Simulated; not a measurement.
Here is a calculation.

input.yaml

```yaml
crystal:
  lattice:
    - [3.4007806779, 0.0, 0.0]
    - [-0.0080609508, 3.8602487442, 0.0]
    - [-0.6998625593, -0.108290223, 8.1817118196]
  atoms:
    - { symbol: Ta, position: [0.511287, 0.996231, 0.538261] }
    - { symbol: Ta, position: [0.907262, 0.008562, 0.980151] }
    - { symbol: O, position: [0.580289, 0.000344, 0.773994] }
    - { symbol: O, position: [0.982889, 0.986187, 0.430121] }
    - { symbol: O, position: [0.472474, 0.00858, 0.101431] }
    - { symbol: O, position: [0.493677, 0.493482, 0.54791] }
    - { symbol: O, position: [0.992122, 0.506614, 0.958132] }
hamiltonian:
  xc: lda
  pseudopotentials: { kind: paw }
  hubbard: { sites: [{ species: Ta, l: d, u_eff: 6.2 }] }
kpoints:
  mp_grid: { grid: [8, 7, 4] }
  band_path:
    path:
      - [[0.5, 0.0, 0.0], [0.0, 0.0, 0.0], [0.0, -0.5, 0.0]]
      - [[0.5, -0.5, 0.0], [0.0, 0.0, 0.0], [0.0, 0.5, -0.5]]
      - [[0.5, 0.5, -0.5], [0.0, 0.0, 0.0], [0.0, 0.0, -0.5]]
      - [[0.5, 0.0, -0.5], [0.0, 0.0, 0.0]]
    npoints: 10
scf:
  occupations: { method: fermi_dirac, width: 0.05 }
  n_extra_bands: 17
output:
  forces: true
  stress: true
  eigenvalues: true
  fatbands: true
```

Potentials or basis: built-in PAW.

The run is started by

```console
$ dft run input.yaml --threads 4 --pin off --max-ram 11264MiB --backend cpu --events-out ev --progress --plain --runs-dir out
```

**Question.** Predict the band gap on the k mesh.

**Answer.** 3.27 eV, indirect (least direct gap 3.37 eV).

**Question.** What does it give for the band gap along the path?

**Answer.** 3.25 eV, indirect (least direct gap 3.34 eV).

**Question.** What does it give for the pressure?

**Answer.** -6.6 GPa.

**Question.** What does it give for the largest force?

**Answer.** 0.539 eV/Å.

Eigenvalues of the final occupation matrices:
```tsv
site	spin	trace	eigenvalues
site 1	1	1.35	0.23 0.25 0.26 0.27 0.34
site 2	1	1.34	0.22 0.23 0.27 0.29 0.33
```

Caveat: the pressure holds a Pulay correction of +0.8 GPa for the finite cutoff; spin-orbit coupling is left out, which moves the levels of the heavy elements; the PAW data sets come from PBE, with cores solved anew for the run's functional, which leaves a small shift of forces and pressure.

Cost: the LDA+U band structure behind this (7 atoms in its input) needed 24 s (wall time) on 4 threads of Arm Neoverse V2, with a peak memory of 0.81 GiB. The host was shared, so the time is rough. The program was a development build.
